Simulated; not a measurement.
# Nudged elastic band run: H$_{3}$W$_{8}$C$_{9}$

The input (input.yaml):

```yaml
crystal:
  lattice:
    - [5.71566, 0.0, 0.0]
    - [0.0, 5.6104, 0.0]
    - [0.0, 0.0, 16.124922]
  atoms:
    - { symbol: W, position: [0.0, 0.0, 0.0620158] }
    - { symbol: C, position: [0.01469533, 0.25061443, 0.15133511] }
    - { symbol: W, position: [0.24900964, -0.00079254, 0.20722128] }
    - { symbol: C, position: [0.20637279, 0.24473814, 0.30973457] }
    - { symbol: W, position: [0.0, 0.5, 0.0620158] }
    - { symbol: C, position: [-0.00525784, 0.74760254, 0.15968851] }
    - { symbol: W, position: [0.25631835, 0.50329542, 0.21370911] }
    - { symbol: C, position: [0.34460051, 0.80539371, 0.32836428] }
    - { symbol: W, position: [0.5, 0.0, 0.0620158] }
    - { symbol: C, position: [0.50889772, 0.25248846, 0.15994559] }
    - { symbol: W, position: [0.75207802, 0.00062567, 0.20981875] }
    - { symbol: C, position: [0.97840748, 0.24676129, 0.2783724] }
    - { symbol: W, position: [0.5, 0.5, 0.0620158] }
    - { symbol: C, position: [0.49421676, 0.74965817, 0.15216257] }
    - { symbol: W, position: [0.75139244, 0.49879803, 0.21167892] }
    - { symbol: C, position: [0.54812606, 0.75780745, 0.28189419] }
    - { symbol: C, position: [0.30999785, 0.05844313, 0.36731126] }
    - { symbol: H, position: [0.25782634, -0.34151038, 0.36241039] }
    - { symbol: H, position: [0.48425152, 0.11765897, 0.38827252] }
    - { symbol: H, position: [0.19703976, 0.03835618, 0.42224465] }
basis:
  ecutwfc: 420.0
kpoints:
  mp_grid: { grid: [4, 5, 1] }
hamiltonian:
  xc: lda
  pseudopotentials: { kind: paw, paw: { folder: soft_1 } }
scf:
  occupations: { method: gaussian, width: 0.1 }
  lower_state_search: "off"
neb:
  images: 3
  f_tol: 0.05
  initial_path: idpp
  max_iterations: 74
  constraints: [{ sites: [0, 4, 8, 12] }]
  final_atoms:
    - { symbol: W, position: [0.0, 0.0, 0.0620158] }
    - { symbol: C, position: [0.00889772, 0.25248846, 0.15994559] }
    - { symbol: W, position: [0.25207802, 0.00062567, 0.20981875] }
    - { symbol: C, position: [0.47840748, 0.24676129, 0.2783724] }
    - { symbol: W, position: [0.0, 0.5, 0.0620158] }
    - { symbol: C, position: [-0.00578324, 0.74965817, 0.15216257] }
    - { symbol: W, position: [0.25139244, 0.49879803, 0.21167892] }
    - { symbol: C, position: [0.04812606, 0.75780745, 0.28189419] }
    - { symbol: W, position: [0.5, 0.0, 0.0620158] }
    - { symbol: C, position: [0.51469533, 0.25061443, 0.15133511] }
    - { symbol: W, position: [0.74900964, -0.00079254, 0.20722128] }
    - { symbol: C, position: [0.70637279, 0.24473814, 0.30973457] }
    - { symbol: W, position: [0.5, 0.5, 0.0620158] }
    - { symbol: C, position: [0.49474216, 0.74760254, 0.15968851] }
    - { symbol: W, position: [0.75631835, 0.50329542, 0.21370911] }
    - { symbol: C, position: [0.84460051, 0.80539371, 0.32836428] }
    - { symbol: C, position: [0.80999785, 0.05844313, 0.36731126] }
    - { symbol: H, position: [0.75782634, -0.34151038, 0.36241039] }
    - { symbol: H, position: [0.98425152, 0.11765897, 0.38827252] }
    - { symbol: H, position: [0.69703976, 0.03835618, 0.42224465] }
  order_check: true
```

Command:

```bash
$ dft run input.yaml --threads 4 --pin off --max-ram 10240MiB --backend cpu --events-out ev --progress --plain --runs-dir out
```

Output, in part (warnings, iteration lines):

```
NEB end point (image 0): max|allowed force component| = 2.244e-2 eV/Å (the criterion of neb.relax_end_points is 1.000e-2)
NEB end point (image 4): max|allowed force component| = 2.244e-2 eV/Å (the criterion of neb.relax_end_points is 1.000e-2)
NEB iter   1: max|band force component| = 5.193e0 eV/Å  barrier→ = 14.4487 eV  barrier← = 14.4487 eV  Δτ_max = 0.2000 Å  (54 SCF iters)
NEB iter   2: max|band force component| = 3.840e0 eV/Å  barrier→ = 9.9143 eV  barrier← = 9.9143 eV  Δτ_max = 0.2000 Å  (28 SCF iters)
NEB iter   3: max|band force component| = 4.363e0 eV/Å  barrier→ = 7.7818 eV  barrier← = 7.7818 eV  Δτ_max = 0.1031 Å  (27 SCF iters)
NEB iter   4: max|band force component| = 1.679e0 eV/Å  barrier→ = 6.7884 eV  barrier← = 6.7884 eV  Δτ_max = 0.2000 Å  (24 SCF iters)
NEB iter   5: max|band force component| = 2.589e0 eV/Å  barrier→ = 5.8151 eV  barrier← = 5.8151 eV  Δτ_max = 0.1027 Å  (27 SCF iters)
NEB iter   6: max|band force component| = 2.701e0 eV/Å  barrier→ = 5.3794 eV  barrier← = 5.3794 eV  Δτ_max = 0.1042 Å  (25 SCF iters)
NEB iter   7: max|band force component| = 1.681e0 eV/Å  barrier→ = 4.9773 eV  barrier← = 4.9773 eV  Δτ_max = 0.1031 Å  (24 SCF iters)
NEB iter   8: max|band force component| = 1.163e0 eV/Å  barrier→ = 4.4768 eV  barrier← = 4.4768 eV  Δτ_max = 0.1036 Å  (24 SCF iters)
[... lines left out ...]
NEB iter  71: max|band force component| = 1.685e0 eV/Å  barrier→ = 2.9615 eV  barrier← = 2.9615 eV  CI = image 2  Δτ_max = 0.2000 Å  (23 SCF iters)
NEB iter  72: max|band force component| = 9.628e0 eV/Å  barrier→ = 3.1455 eV  barrier← = 3.1455 eV  CI = image 1  Δτ_max = 0.2000 Å  (24 SCF iters)
```

The calculation hadn't finished when its time ran out. The band didn't meet its force threshold, so its energies are provisional: the largest band force was still 9.63 eV/Å, and over the last iterations the top moved between 2.96 and 3.15 eV. Neighbouring images lie up to 7.4 Å apart, so the band is torn or far too coarse. Limits of this set-up: coarse k mesh, thin slab, slab without dipole correction, PAW files made for another functional, a typed lattice constant that wasn't relaxed here.

Final band (atoms are numbered from 1 in the order of the input):

| image | path coordinate (Å) | energy (eV) | W3–C12 (Å) | W3–C16 (Å) | W3–C17 (Å) |
| --- | --- | --- | --- | --- | --- |
| 0 | 0.00 | 0.00 | 2.37 | 2.49 | 2.63 |
| 1 | 7.43 | 3.15 | 2.15 | 3.01 | 3.51 |
| 2 | 14.85 | 2.61 | 2.15 | 2.14 | 3.22 |
| 3 | 18.61 | 1.05 | 3.33 | 3.27 | 3.44 |
| 4 | 22.44 | 0.00 | 3.35 | 3.21 | 3.60 |

Run time: 75 min on 4 threads of Arm Neoverse V1, on a shared host, peak memory 2.8 GiB.
